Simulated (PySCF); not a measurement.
# BeH2 (beryllium dihydride) at M06-2X/aug-cc-pVTZ

Aim: the energy change on altering one bond length of BeH2 (beryllium dihydride) at M06-2X/aug-cc-pVTZ, from 2 runs. The job is set up through a Python script.

The results are computed with PySCF 2.14.0.

3 further runs of the same task are left out: 3 set aside as unsound or not needed. Runs told in other sessions of the task aren't counted.

**1. The system as given**

The species is BeH2 (3 atoms), meant as a singlet with charge 0. As SMILES, `[BeH2]`. The shape comes from GFN2-xTB, which is rough for such elements, and wasn't checked as a minimum.

Bond lengths: Be1–H2 1.279 Å, Be1–H3 1.280 Å. Angles: H2–Be1–H3 179.9°.

**2. The energy at M06-2X/aug-cc-pVTZ**

File run.py:

```python
from pyscf import gto, dft

mol = gto.M(
    atom='Be 0.000610 -0.000320 0.000290; H 0.710620 0.942160 0.493580; H -0.711220 -0.941840 -0.493870',
    charge=0,
    max_memory=1860,
    verbose=3,
    basis='aug-cc-pvtz',
    spin=0,
)

mf = dft.RKS(mol)
mf.xc = 'm06-2x'
mf.conv_tol = 1e-10
mf.grids.level = 5
mf.kernel()
if not mf.converged:
    mf = mf.newton().run(mf.mo_coeff, mf.mo_occ)

etot = mf.e_tot
print(f'total energy: {etot:.8f} hartree')
```

The run is started by

```sh
OMP_NUM_THREADS=1 python run.py
```

Output:

```text
converged SCF energy = -15.8994464463219
total energy: -15.89944645 hartree
```

Wall time 9.3 s (1 thread of Arm Neoverse V1, shared host); peak memory 0.47 GiB.

**3. The distorted shape, same level**

File start.xyz:

```xyz
3

Be    -0.851405    -1.131300    -0.591660
H      0.710620     0.942160     0.493580
H     -1.563235    -2.072820    -1.085820
```

File run.py:

```python
from pyscf import gto, dft

system = gto.Mole()
system.atom = 'start.xyz'
system.spin = 0
system.max_memory = 1860
system.basis = 'aug-cc-pvtz'
system.verbose = 4
system.build()

mf = dft.RKS(system, xc='m06-2x')
mf.grids.level = 5
mf.conv_tol = 1e-10
mf.kernel()
if not mf.converged:
    mf = mf.newton().run(mf.mo_coeff, mf.mo_occ)

e_tot = mf.e_tot
print('Final energy', e_tot)
```

The run is started by

```sh
OMP_NUM_THREADS=1 python run.py
```

Output:

```text
PySCF version 2.14.0

[INPUT] num. atoms = 3
[INPUT] num. electrons = 6
[INPUT] charge = 0
[INPUT] spin (= nelec alpha-beta = 2S) = 0
[INPUT] symmetry False subgroup None
[INPUT] Mole.unit = angstrom
[INPUT] Symbol           X                Y                Z      unit          X                Y                Z       unit  Magmom
[INPUT]  1 Be    -0.851405000000  -1.131300000000  -0.591660000000 AA   -1.608922271085  -2.137847164720  -1.118075358860 Bohr   0.0
[INPUT]  2 H      0.710620000000   0.942160000000   0.493580000000 AA    1.342877178638   1.780424365520   0.932731020563 Bohr   0.0
[INPUT]  3 H     -1.563235000000  -2.072820000000  -1.085820000000 AA   -2.954086018334  -3.917062105521  -2.051902420575 Bohr   0.0

nuclear repulsion = 2.53577187453084
number of shells = 31
number of NR pGTOs = 109
number of NR cGTOs = 92
basis = aug-cc-pvtz
ecp = {}

******** <class 'pyscf.dft.rks.RKS'> ********
method = RKS
initial guess = minao
damping factor = 0
level_shift factor = 0
DIIS = <class 'pyscf.scf.diis.CDIIS'>
diis_start_cycle = 1
diis_space = 8
diis_damp = 0
SCF conv_tol = 1e-10
SCF conv_tol_grad = None
SCF max_cycles = 50
direct_scf = True
direct_scf_tol = 1e-13
XC library pyscf.dft.libxc version 7.0.0
    S. Lehtola, C. Steigemann, M. J.T. Oliveira, and M. A.L. Marques.,  SoftwareX 7, 1–5 (2018)
XC functionals = m06-2x
    Y. Zhao and D. G. Truhlar.,  Theor. Chem. Acc. 120, 215 (2008)
    Y. Zhao and D. G. Truhlar.,  Theor. Chem. Acc. 120, 215 (2008)
radial grids:
    Treutler-Ahlrichs [JCP 102, 346 (1995); DOI:10.1063/1.469408] (M4) radial grids

becke partition: Becke, JCP 88, 2547 (1988); DOI:10.1063/1.454033
pruning grids: <function nwchem_prune>
grids dens level: 5
symmetrized grids: False
atomic radii adjust function: <function treutler_atomic_radii_adjust>
small_rho_cutoff = 0
Set gradient conv threshold to 1e-05
Initial guess from minao.
tot grids = 89200
init E= -15.6051381734277
  HOMO = -0.220879352478543  LUMO = -0.102987989349481  gap/eV = 3.20799
cycle= 1 E= -15.7292872640865  delta_E= -0.124  |g|= 0.175  |ddm|= 0.911
  HOMO = -0.236880564133846  LUMO = -0.0728749611285871  gap/eV = 4.46282
cycle= 2 E= -15.7321105179738  delta_E= -0.00282  |g|= 0.174  |ddm|= 0.437
  HOMO = -0.263907380006602  LUMO = -0.0657960102237061  gap/eV = 5.39088
cycle= 3 E= -15.7594251171807  delta_E= -0.0273  |g|= 0.0258  |ddm|= 0.249
  HOMO = -0.269581051155035  LUMO = -0.0581187328668333  gap/eV = 5.75418
cycle= 4 E= -15.7599140685939  delta_E= -0.000489  |g|= 0.00502  |ddm|= 0.0396
  HOMO = -0.267002897974344  LUMO = -0.0564215966033048  gap/eV = 5.73021
cycle= 5 E= -15.7599283553467  delta_E= -1.43e-05  |g|= 0.000803  |ddm|= 0.00762
  HOMO = -0.267088234787643  LUMO = -0.0561274418779227  gap/eV = 5.74054
cycle= 6 E= -15.7599286251361  delta_E= -2.7e-07  |g|= 9.68e-05  |ddm|= 0.00176
  HOMO = -0.267095407031153  LUMO = -0.0560813134972822  gap/eV = 5.74199
cycle= 7 E= -15.759928629792  delta_E= -4.66e-09  |g|= 1.17e-05  |ddm|= 0.000175
  HOMO = -0.267093588466916  LUMO = -0.0560785533242294  gap/eV = 5.74201
cycle= 8 E= -15.7599286298524  delta_E= -6.04e-11  |g|= 1.99e-06  |ddm|= 3.46e-05
  HOMO = -0.267093171923826  LUMO = -0.0560784577460884  gap/eV = 5.74200
Extra cycle  E= -15.7599286298542  delta_E= -1.78e-12  |g|= 6.31e-07  |ddm|= 5.51e-06
converged SCF energy = -15.7599286298542
Final energy -15.759928629854173
```

It took 11 s on 1 thread of Arm Neoverse V1, shared host; peak memory 0.47 GiB.

**4. Summary of results**

At M06-2X/aug-cc-pVTZ:

```
                                                          quantity         value
                                         first shape: total energy  -15.89945 Eh
                                        first shape: dipole moment        0.00 D
                                          first shape: HOMO energy     -10.20 eV
                                          first shape: LUMO energy      -0.32 eV
                                        first shape: HOMO–LUMO gap       9.88 eV
                                     distorted shape: total energy  -15.75993 Eh
                                    distorted shape: dipole moment        2.84 D
                                      distorted shape: HOMO energy      -7.27 eV
                                      distorted shape: LUMO energy      -1.53 eV
                                    distorted shape: HOMO–LUMO gap       5.74 eV
energy change with the Be1–H2 bond stretched from 1.279 to 2.814 Å      3.796 eV
```

What this shows: With the Be1–H2 bond stretched from 1.279 to 2.814 Å the energy rises by 3.80 eV (366 kJ/mol). The first shape isn't relaxed at this level, so the change isn't measured from a minimum. A restricted reference can't describe the breaking bond well at this length.
